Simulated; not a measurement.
**CH3FTe: one molecule under many settings**

How do the results and run time of CH3FTe respond when the settings are drawn wide?

Computed with an electronic-structure code, Gaussian basis. Level: the settings change from run to run.

## 1. The molecule

The structure was relaxed beforehand with PBE0-D4 in a triple-zeta def2 set. Te takes a core potential in def2 sets; no spin-orbit term is included.

SMILES `FC[TeH]`, 6 atoms, charge 0, spin multiplicity 1.

Atoms are counted from 1 here; the program's logs count them from 0.

Bond lengths: F1–C2 1.369 Å, C2–Te3 2.145 Å, C2–H4 1.089 Å, C2–H5 1.091 Å, Te3–H6 1.657 Å. Angles: F1–C2–Te3 113.1°, F1–C2–H4 109.2°, F1–C2–H5 109.2°, Te3–C2–H4 108.4°, Te3–C2–H5 106.4°, H4–C2–H5 110.5°, C2–Te3–H6 93.1°.

## 2. revPBE/x2c-TZVPPall

Set apart from the defaults: multiplicity 3, D3(BJ) dispersion, high accuracy, the search for lower states set to full.

Input file in.yaml:

```yaml
crystal:
  periodic: [false, false, false]
  atoms:
    - {symbol: F, position_ang: [0.174119, -0.084053, -1.614598]}
    - {symbol: C, position_ang: [-0.005660, -0.517941, -0.328536]}
    - {symbol: Te, position_ang: [-0.921561, 0.953865, 0.934156]}
    - {symbol: H, position_ang: [0.960688, -0.784649, 0.098055]}
    - {symbol: H, position_ang: [-0.674042, -1.380394, -0.331329]}
    - {symbol: H, position_ang: [0.508556, 1.749173, 1.196151]}
basis:
  gaussian: {orbitals: x2c-TZVPPall}
magnetization: {spin_polarized: true, initial_magnetization: 2}
hamiltonian: {xc: {name: revPBE}, dispersion: d3bj}
accuracy: high
scf: {lower_state_search: full}
output: {forces: true}
```

Command:

```sh
> dft run in.yaml --threads 2 --pin off --events-out ev --progress --plain --max-ram 4352MiB
```

What it wrote, shortened:

```text
Functional definition: revPBE
  name "revPBE"
  cite "Zhang & Yang, Phys. Rev. Lett. 80, 890 (1998) doi:10.1103/PhysRevLett.80.890"
  cite "Perdew, Burke & Ernzerhof, Phys. Rev. Lett. 77, 3865 (1996) doi:10.1103/PhysRevLett.77.3865"
[...]
2883 factors; integrals over basis functions are off by at most 5.9e-8 eV
[...]
mean field -188668.97073197 eV, -6933.4567899785 hartree, gradient 5.5e-8 eV, S^2 2.002937; 7 other end points of the search recorded, 0 dependent functions left out
[...]
reference -188668.97073584 eV, -6933.4567901206 hartree; 36, 34 occupied and 128, 130 virtual orbitals, 2883 factors
Total energy: -188669.22421850 eV, -6933.4661054365 hartree
Relativity: scalar
Atom 0 at     0.174119    -0.084053    -1.614598 Å, force     0.105529     0.489556    -1.095624 eV/Å
Atom 1 at    -0.005660    -0.517941    -0.328536 Å, force     1.525165    -1.254351    -0.352415 eV/Å
Atom 2 at    -0.921561     0.953865     0.934156 Å, force    -4.169315     0.983525     1.536614 eV/Å
Atom 3 at     0.960688    -0.784649     0.098055 Å, force     0.620569    -0.283332     0.164541 eV/Å
Atom 4 at    -0.674042    -1.380394    -0.331329 Å, force    -0.333553    -0.160284     0.106641 eV/Å
Atom 5 at     0.508556     1.749173     1.196151 Å, force     2.251606     0.224887    -0.359757 eV/Å
Dipole moment:    -0.033313    -0.127645     0.202671 e Å
```

It took 19 s on 2 threads of Intel Xeon Platinum 8488C, shared host; peak memory 0.73 GiB.

Largest force 4.551 eV/Å, dipole 1.16 D, ⟨S²⟩ 2.003.

## 3. SVWN5/def2-mTZVP

This run has coordinates scaled by 0.92.

Input file in.yaml:

```yaml
crystal:
  periodic: [false, false, false]
  atoms:
    - {symbol: F, position_ang: [0.160190, -0.077329, -1.485430]}
    - {symbol: C, position_ang: [-0.005208, -0.476506, -0.302253]}
    - {symbol: Te, position_ang: [-0.847836, 0.877556, 0.859423]}
    - {symbol: H, position_ang: [0.883833, -0.721877, 0.090211]}
    - {symbol: H, position_ang: [-0.620119, -1.269962, -0.304823]}
    - {symbol: H, position_ang: [0.467872, 1.609239, 1.100459]}
basis:
  gaussian: {orbitals: def2-mTZVP}
hamiltonian: {xc: {name: SVWN5}}
output: {forces: true}
```

Launched as before.

What it wrote, shortened:

```text
Functional definition: SVWN5
  name "SVWN5"
  cite "Dirac, Proc. Camb. Phil. Soc. 26, 376 (1930) doi:10.1017/S0305004100016108"
  cite "Slater, Phys. Rev. 81, 385 (1951) doi:10.1103/PhysRev.81.385"
  cite "Vosko, Wilk & Nusair, Can. J. Phys. 58, 1200 (1980) doi:10.1139/p80-159"
[...]
819 factors; their error is unknown
[...]
mean field -11057.76999346 eV, -406.3655520341 hartree, gradient 8.6e-6 eV, S^2 0.000000; 0 other end points of the search recorded, 0 dependent functions left out
[...]
reference -11057.77002614 eV, -406.3655532350 hartree; 21, 21 occupied and 62, 62 virtual orbitals, 819 factors
Total energy: -11057.77002614 eV, -406.3655532350 hartree
Atom 0 at     0.160190    -0.077329    -1.485430 Å, force     0.923721     2.005299    -6.267854 eV/Å
Atom 1 at    -0.005208    -0.476506    -0.302253 Å, force    -0.468321     0.201184     1.591760 eV/Å
Atom 2 at    -0.847836     0.877556     0.859423 Å, force    -4.537245     0.970035     1.916920 eV/Å
Atom 3 at     0.883833    -0.721877     0.090211 Å, force     3.687093    -1.298244     1.909922 eV/Å
Atom 4 at    -0.620119    -1.269962    -0.304823 Å, force    -2.491410    -3.534410     0.284605 eV/Å
Atom 5 at     0.467872     1.609239     1.100459 Å, force     2.886162     1.656135     0.564647 eV/Å
Dipole moment:     0.103753    -0.186181     0.137712 e Å
```

Wall time 0.5 s (2 threads of Intel Xeon Platinum 8488C, shared host).

Largest force 6.645 eV/Å, dipole 1.22 D.

## 4. wB97X-V/def2-TZVP

Input file in.yaml:

```yaml
crystal:
  periodic: [false, false, false]
  atoms:
    - {symbol: F, position_ang: [0.174119, -0.084053, -1.614598]}
    - {symbol: C, position_ang: [-0.005660, -0.517941, -0.328536]}
    - {symbol: Te, position_ang: [-0.921561, 0.953865, 0.934156]}
    - {symbol: H, position_ang: [0.960688, -0.784649, 0.098055]}
    - {symbol: H, position_ang: [-0.674042, -1.380394, -0.331329]}
    - {symbol: H, position_ang: [0.508556, 1.749173, 1.196151]}
basis:
  gaussian: {orbitals: def2-TZVP}
hamiltonian: {xc: {name: wB97X-V}}
output: {forces: true}
```

Launched as before.

What it wrote, shortened:

```text
Functional definition: wB97X-V
  name "wB97X-V"
  cite "Mardirossian & Head-Gordon, Phys. Chem. Chem. Phys. 16, 9904 (2014) doi:10.1039/C3CP54374A"
  cite "Becke, J. Chem. Phys. 107, 8554 (1997) doi:10.1063/1.475007"
  cite "Vydrov & Van Voorhis, J. Chem. Phys. 133, 244103 (2010) doi:10.1063/1.3521275"
[...]
      + integral(e_c_pw_opposite_spin*poly(b97_u_opposite, cos0, cos1)) + vv10(b, c)
879 factors; their error is unknown
210 factors; integrals over basis functions are off by at most 3.0e-5 eV
[...]
mean field -11095.47778259 eV, -407.7512877253 hartree, gradient 3.5e-5 eV, S^2 0.000000; 0 other end points of the search recorded, 0 dependent functions left out
[...]
reference -11095.47778092 eV, -407.7512876637 hartree; 21, 21 occupied and 109, 109 virtual orbitals, 879 factors
Total energy: -11095.47778092 eV, -407.7512876637 hartree
Atom 0 at     0.174119    -0.084053    -1.614598 Å, force     0.037701     0.112967    -0.294717 eV/Å
Atom 1 at    -0.005660    -0.517941    -0.328536 Å, force    -0.139848     0.031449     0.413023 eV/Å
Atom 2 at    -0.921561     0.953865     0.934156 Å, force     0.172951    -0.008814    -0.073274 eV/Å
Atom 3 at     0.960688    -0.784649     0.098055 Å, force     0.038595    -0.032937    -0.006453 eV/Å
Atom 4 at    -0.674042    -1.380394    -0.331329 Å, force     0.000693    -0.056370    -0.025749 eV/Å
Atom 5 at     0.508556     1.749173     1.196151 Å, force    -0.110091    -0.046295    -0.012830 eV/Å
Dipole moment:     0.046414    -0.182764     0.233064 e Å
```

It took 4 s on 2 threads of Intel Xeon Platinum 8488C, shared host; peak memory 0.31 GiB.

Largest force 0.437 eV/Å, dipole 1.44 D.

## 5. wPBEh/def2-mTZVPP

Options: coordinates scaled by 1.25.

Input file in.yaml:

```yaml
crystal:
  periodic: [false, false, false]
  atoms:
    - {symbol: F, position_ang: [0.217649, -0.105066, -2.018248]}
    - {symbol: C, position_ang: [-0.007076, -0.647427, -0.410669]}
    - {symbol: Te, position_ang: [-1.151951, 1.192331, 1.167695]}
    - {symbol: H, position_ang: [1.200860, -0.980811, 0.122569]}
    - {symbol: H, position_ang: [-0.842553, -1.725492, -0.414162]}
    - {symbol: H, position_ang: [0.635695, 2.186467, 1.495188]}
basis:
  gaussian: {orbitals: def2-mTZVPP}
hamiltonian: {xc: {name: wPBEh}}
```

Launched as before.

What it wrote, shortened:

```text
Functional definition: wPBEh
  name "wPBEh"
  cite "Heyd, Scuseria & Ernzerhof, J. Chem. Phys. 118, 8207 (2003) doi:10.1063/1.1564060"
  cite "Krukau, Vydrov, Izmaylov & Scuseria, J. Chem. Phys. 125, 224106 (2006) doi:10.1063/1.2404663"
  cite "Heyd & Scuseria, J. Chem. Phys. 120, 7274 (2004) doi:10.1063/1.1668634"
  cite "Ernzerhof & Perdew, J. Chem. Phys. 109, 3313 (1998) doi:10.1063/1.476928"
  cite "Perdew, Burke & Ernzerhof, Phys. Rev. Lett. 77, 3865 (1996) doi:10.1103/PhysRevLett.77.3865"
  parent pbe
[...]
970 factors; their error is unknown
65 factors; integrals over basis functions are off by at most 5.4e-7 eV
[...]
mean field -11088.81638472 eV, -407.5064858686 hartree, gradient 3.3e-5 eV, S^2 0.000000; 0 other end points of the search recorded, 0 dependent functions left out
reference -11088.81641686 eV, -407.5064870497 hartree; 21, 21 occupied and 73, 73 virtual orbitals, 970 factors
Total energy: -11088.81641686 eV, -407.5064870497 hartree
```

Wall time 0.95 s (2 threads of Intel Xeon Platinum 8488C, shared host).

## 6. B2GP-PLYP/def2-mTZVP

Set apart from the defaults: atoms shaken by 0.03 Å.

Input file in.yaml:

```yaml
crystal:
  periodic: [false, false, false]
  atoms:
    - {symbol: F, position_ang: [0.152399, -0.062146, -1.594703]}
    - {symbol: C, position_ang: [-0.035882, -0.509180, -0.364933]}
    - {symbol: Te, position_ang: [-0.914385, 0.941260, 0.969441]}
    - {symbol: H, position_ang: [0.963068, -0.782906, 0.126190]}
    - {symbol: H, position_ang: [-0.620803, -1.389785, -0.352335]}
    - {symbol: H, position_ang: [0.483847, 1.735789, 1.167189]}
basis:
  gaussian: {orbitals: def2-mTZVP}
hamiltonian: {xc: {name: B2GP-PLYP}}
output: {forces: true}
```

Same command.

What it wrote, shortened:

```text
Functional definition: B2GP-PLYP
  name "B2GP-PLYP"
  cite "Karton, Tarnopolsky, Lamère, Schatz & Martin, J. Phys. Chem. A 112, 12868 (2008) doi:10.1021/jp801805p"
  cite "Becke, Phys. Rev. A 38, 3098 (1988) doi:10.1103/PhysRevA.38.3098"
  cite "Lee, Yang & Parr, Phys. Rev. B 37, 785 (1988) doi:10.1103/PhysRevB.37.785"
[...]
848 factors; integrals over basis functions are off by at most 1.1e-3 eV
[...]
mean field -11077.49938910 eV, -407.0905939507 hartree, gradient 5.8e-6 eV, S^2 0.000000; 0 other end points of the search recorded, 0 dependent functions left out
6 core orbitals not correlated: weight in the atoms' cores, before any rotation towards them, 1.000 or more for the frozen orbitals, at most 0.000 for the correlated occupied ones
reference -11077.49949260 eV, -407.0905977542 hartree; 15, 15 occupied and 62, 62 virtual orbitals, 848 factors
second order -15.35123335 eV of doubles, -0.00000000 eV of singles
[...]
Total energy: -11083.02593660 eV, -407.2936908254 hartree
Atom 0 at     0.152399    -0.062146    -1.594703 Å, force     0.235932     0.670505    -2.048090 eV/Å
Atom 1 at    -0.035882    -0.509180    -0.364933 Å, force     2.196716    -0.448103     3.035245 eV/Å
Atom 2 at    -0.914385     0.941260     0.969441 Å, force    -0.954258    -0.316820    -0.066442 eV/Å
Atom 3 at     0.963068    -0.782906     0.126190 Å, force    -1.315410     0.470057    -0.894164 eV/Å
Atom 4 at    -0.620803    -1.389785    -0.352335 Å, force    -0.886179    -0.730064    -0.110105 eV/Å
Atom 5 at     0.483847     1.735789     1.167189 Å, force     0.723199     0.354425     0.083556 eV/Å
Dipole moment:     0.062283    -0.197961     0.200245 e Å
```

It took 2.7 s on 2 threads of Intel Xeon Platinum 8488C, shared host.

Largest force 3.773 eV/Å, dipole 1.39 D.

## 7. HF/STO-3G

Set apart from the defaults: a grid of angular degree 47, high accuracy.

Input file in.yaml:

```yaml
crystal:
  periodic: [false, false, false]
  atoms:
    - {symbol: F, position_ang: [0.174119, -0.084053, -1.614598]}
    - {symbol: C, position_ang: [-0.005660, -0.517941, -0.328536]}
    - {symbol: Te, position_ang: [-0.921561, 0.953865, 0.934156]}
    - {symbol: H, position_ang: [0.960688, -0.784649, 0.098055]}
    - {symbol: H, position_ang: [-0.674042, -1.380394, -0.331329]}
    - {symbol: H, position_ang: [0.508556, 1.749173, 1.196151]}
basis:
  gaussian: {orbitals: STO-3G, final_grid: {core_spheres: 20, valence_spheres: 16, degree: 47}}
hamiltonian: {xc: {name: HF}}
accuracy: high
output: {forces: true}
```

Same command.

What it wrote, shortened:

```text
Functional definition: HF
  name "HF"
  cite "Fock, Z. Phys. 61, 126 (1930) doi:10.1007/BF01340294"
  parent pbe
[...]
609 factors; integrals over basis functions are off by at most 5.1e-9 eV
[...]
mean field -181888.96010732 eV, -6684.2959951789 hartree, gradient 2.4e-8 eV, S^2 0.000000; 0 other end points of the search recorded, 0 dependent functions left out
[...]
reference -181888.96010732 eV, -6684.2959951789 hartree; 35, 35 occupied and 5, 5 virtual orbitals, 609 factors
Total energy: -181888.96010732 eV, -6684.2959951789 hartree
Atom 0 at     0.174119    -0.084053    -1.614598 Å, force     0.215989     0.191526    -0.940287 eV/Å
Atom 1 at    -0.005660    -0.517941    -0.328536 Å, force    -0.427598     0.250291     0.331895 eV/Å
Atom 2 at    -0.921561     0.953865     0.934156 Å, force     0.569681     0.628872     0.451706 eV/Å
Atom 3 at     0.960688    -0.784649     0.098055 Å, force     0.154411    -0.369190     0.165943 eV/Å
Atom 4 at    -0.674042    -1.380394    -0.331329 Å, force     0.172974    -0.377849     0.093862 eV/Å
Atom 5 at     0.508556     1.749173     1.196151 Å, force    -0.685456    -0.323650    -0.103117 eV/Å
Dipole moment:     0.254310    -0.142815     0.109958 e Å
```

It took 0.55 s on 2 threads of Intel Xeon Platinum 8488C, shared host.

Largest force 0.984 eV/Å, dipole 1.50 D.

## 8. CAM-B3LYP/STO-3G

This run has D4 dispersion.

Edit in.yaml of step 7 so:

```diff
@@ -10,5 +10,4 @@
 basis:
-  gaussian: {orbitals: STO-3G, final_grid: {core_spheres: 20, valence_spheres: 16, degree: 47}}
-hamiltonian: {xc: {name: HF}}
-accuracy: high
+  gaussian: {orbitals: STO-3G}
+hamiltonian: {xc: {name: CAM-B3LYP}, dispersion: d4}
 output: {forces: true}
```

Same command.

What it wrote, shortened:

```text
Functional definition: CAM-B3LYP
  name "CAM-B3LYP"
  cite "Yanai, Tew & Handy, Chem. Phys. Lett. 393, 51 (2004) doi:10.1016/j.cplett.2004.06.011"
  cite "Iikura, Tsuneda, Yanai & Hirao, J. Chem. Phys. 115, 3540 (2001) doi:10.1063/1.1383587"
  cite "Becke, Phys. Rev. A 38, 3098 (1988) doi:10.1103/PhysRevA.38.3098"
  cite "Lee, Yang & Parr, Phys. Rev. B 37, 785 (1988) doi:10.1103/PhysRevB.37.785"
  cite "Vosko, Wilk & Nusair, Can. J. Phys. 58, 1200 (1980) doi:10.1139/p80-159"
[...]
  # Exact exchange under (alpha + beta erf(omega r))/r, Becke's under what is left of 1/r.
[...]
476 factors; integrals over basis functions are off by at most 3.2e-5 eV
126 factors; integrals over basis functions are off by at most 1.8e-6 eV
[...]
mean field -181967.64996150 eV, -6687.1877939821 hartree, gradient 1.4e-5 eV, S^2 0.000000; 0 other end points of the search recorded, 0 dependent functions left out
[...]
reference -181967.65003546 eV, -6687.1877967000 hartree; 35, 35 occupied and 5, 5 virtual orbitals, 476 factors
Total energy: -181967.73299593 eV, -6687.1908454409 hartree
Atom 0 at     0.174119    -0.084053    -1.614598 Å, force     0.334583     0.405706    -1.664282 eV/Å
Atom 1 at    -0.005660    -0.517941    -0.328536 Å, force    -0.373033     0.403725     0.251183 eV/Å
Atom 2 at    -0.921561     0.953865     0.934156 Å, force     0.014403     0.679164     0.743444 eV/Å
Atom 3 at     0.960688    -0.784649     0.098055 Å, force     0.646681    -0.474505     0.527790 eV/Å
Atom 4 at    -0.674042    -1.380394    -0.331329 Å, force    -0.267875    -0.803107     0.236129 eV/Å
Atom 5 at     0.508556     1.749173     1.196151 Å, force    -0.354759    -0.210983    -0.094264 eV/Å
Dipole moment:     0.291064    -0.152105     0.037254 e Å
```

Run time: 0.75 s. Hardware: 2 threads of Intel Xeon Platinum 8488C, shared host.

Largest force 1.745 eV/Å, dipole 1.59 D.

## 9. RPBE/x2c-TZVPPall

Options: multiplicity 3, restricted open-shell orbitals, a point charge of 1.00 e beside it, D3(BJ) with three-body dispersion, high accuracy, the search for lower states set to full.

Edit in.yaml of step 8 so:

```diff
@@ -10,4 +10,7 @@
 basis:
-  gaussian: {orbitals: STO-3G}
-hamiltonian: {xc: {name: CAM-B3LYP}, dispersion: d4}
+  gaussian: {orbitals: x2c-TZVPPall, point_charges: [{charge: 1.00, position_ang: [4.929, 0.607, -0.789]}]}
+magnetization: {spin_polarized: false, initial_magnetization: 2}
+hamiltonian: {xc: {name: RPBE}, dispersion: d3bjatm}
+accuracy: high
+scf: {lower_state_search: full}
 output: {forces: true}
```

Same command.

What it wrote, shortened:

```text
Functional definition: RPBE
  name "RPBE"
  cite "Hammer, Hansen & Nørskov, Phys. Rev. B 59, 7413 (1999) doi:10.1103/PhysRevB.59.7413"
  cite "Perdew, Burke & Ernzerhof, Phys. Rev. Lett. 77, 3865 (1996) doi:10.1103/PhysRevLett.77.3865"
[...]
2883 factors; integrals over basis functions are off by at most 5.9e-8 eV
[...]
mean field -188672.84344309 eV, -6933.5991094871 hartree, gradient 4.6e-8 eV, S^2 2.000000; 10 other end points of the search recorded, 0 dependent functions left out
[...]
reference -188672.84344627 eV, -6933.5991096040 hartree; 36, 34 occupied and 128, 130 virtual orbitals, 2883 factors
Total energy: -188673.50866797 eV, -6933.6235560505 hartree
Relativity: scalar
Atom 0 at     0.174119    -0.084053    -1.614598 Å, force     0.179450     0.566816    -1.128044 eV/Å
Atom 1 at    -0.005660    -0.517941    -0.328536 Å, force     1.149930    -1.077012    -0.144079 eV/Å
Atom 2 at    -0.921561     0.953865     0.934156 Å, force    -4.229388     0.609448     1.239176 eV/Å
Atom 3 at     0.960688    -0.784649     0.098055 Å, force     0.729102    -0.268039     0.256354 eV/Å
Atom 4 at    -0.674042    -1.380394    -0.331329 Å, force    -0.275205    -0.102306     0.139949 eV/Å
Atom 5 at     0.508556     1.749173     1.196151 Å, force     2.515675     0.264643    -0.358530 eV/Å
Dipole moment:    -0.320982    -0.103777     0.263014 e Å
```

It took 31 s on 2 threads of Intel Xeon Platinum 8488C, shared host; peak memory 0.73 GiB.

Largest force 4.449 eV/Å, dipole 2.05 D.

## 10. revPBE0/STO-3G

Options: multiplicity 3, D3(BJ) dispersion, high accuracy.

Edit in.yaml of step 9 so:

```diff
@@ -10,7 +10,6 @@
 basis:
-  gaussian: {orbitals: x2c-TZVPPall, point_charges: [{charge: 1.00, position_ang: [4.929, 0.607, -0.789]}]}
-magnetization: {spin_polarized: false, initial_magnetization: 2}
-hamiltonian: {xc: {name: RPBE}, dispersion: d3bjatm}
+  gaussian: {orbitals: STO-3G}
+magnetization: {spin_polarized: true, initial_magnetization: 2}
+hamiltonian: {xc: {name: revPBE0}, dispersion: d3bj}
 accuracy: high
-scf: {lower_state_search: full}
 output: {forces: true}
```

The command is unchanged.

What it wrote, shortened:

```text
Functional definition: revPBE0
  name "revPBE0"
  cite "Zhang & Yang, Phys. Rev. Lett. 80, 890 (1998) doi:10.1103/PhysRevLett.80.890"
  cite "Adamo & Barone, J. Chem. Phys. 110, 6158 (1999) doi:10.1063/1.478522"
  cite "Perdew, Burke & Ernzerhof, Phys. Rev. Lett. 77, 3865 (1996) doi:10.1103/PhysRevLett.77.3865"
[...]
609 factors; integrals over basis functions are off by at most 5.1e-9 eV
[...]
mean field -181955.16436204 eV, -6686.7289566650 hartree, gradient 5.1e-8 eV, S^2 2.004848; 2 other end points of the search recorded, 0 dependent functions left out
[...]
reference -181955.16436378 eV, -6686.7289567288 hartree; 36, 34 occupied and 4, 6 virtual orbitals, 609 factors
Total energy: -181955.38900686 eV, -6686.7372122097 hartree
Atom 0 at     0.174119    -0.084053    -1.614598 Å, force     0.259781     0.767182    -2.122641 eV/Å
Atom 1 at    -0.005660    -0.517941    -0.328536 Å, force     3.178499    -2.259649    -1.349482 eV/Å
Atom 2 at    -0.921561     0.953865     0.934156 Å, force    -6.497931     3.432977     3.844274 eV/Å
Atom 3 at     0.960688    -0.784649     0.098055 Å, force     0.881414    -0.843278     0.285924 eV/Å
Atom 4 at    -0.674042    -1.380394    -0.331329 Å, force    -0.346231    -0.609899     0.294533 eV/Å
Atom 5 at     0.508556     1.749173     1.196151 Å, force     2.524468    -0.487334    -0.952608 eV/Å
Dipole moment:     0.133299     0.017212     0.162038 e Å
```

Wall time 2.4 s (2 threads of Intel Xeon Platinum 8488C, shared host).

Largest force 8.294 eV/Å, dipole 1.01 D, ⟨S²⟩ 2.005.

## 11. The runs in one table

```csv
level,charge,multiplicity,geometry,functions,energy (eV),time
revPBE/x2c-TZVPPall,0,3,relaxed,164,-188669.224,19 s
SVWN5/def2-mTZVP,0,1,scaled,83,-11057.770,0.5 s
wB97X-V/def2-TZVP,0,1,relaxed,130,-11095.478,4 s
wPBEh/def2-mTZVPP,0,1,scaled,94,-11088.816,0.95 s
B2GP-PLYP/def2-mTZVP,0,1,shaken,83,-11083.026,2.7 s
HF/STO-3G,0,1,relaxed,40,-181888.960,0.55 s
CAM-B3LYP/STO-3G,0,1,relaxed,40,-181967.733,0.75 s
RPBE/x2c-TZVPPall,0,3,"relaxed, point charge",164,-188673.509,31 s
revPBE0/STO-3G,0,3,relaxed,40,-181955.389,2.4 s
```

## 12. Outcome

| quantity | value |
| --- | --- |
| runs | 9 |
| quickest | SVWN5/def2-mTZVP, 0.5 s |
| slowest | RPBE/x2c-TZVPPall, 31 s |
| spread of total energies, same state and geometry | 170872.3 eV |
| dipole, same state and geometry | 1.44 to 1.59 D |

**Reading.** RPBE/x2c-TZVPPall took 61 times as long as SVWN5/def2-mTZVP. The jobs differ in tasks and options as well as level. The totals spread over 170872 eV; they can't be compared across methods or bases. At the PBE0-D4/def2-TZVP geometry and in the same state, runs without warnings or point charges leave forces up to 1.75 eV/Å (CAM-B3LYP/STO-3G), against 6.6 eV/Å where the atoms were moved. At that geometry and state the dipole changes by 10 % between the lowest and highest value.
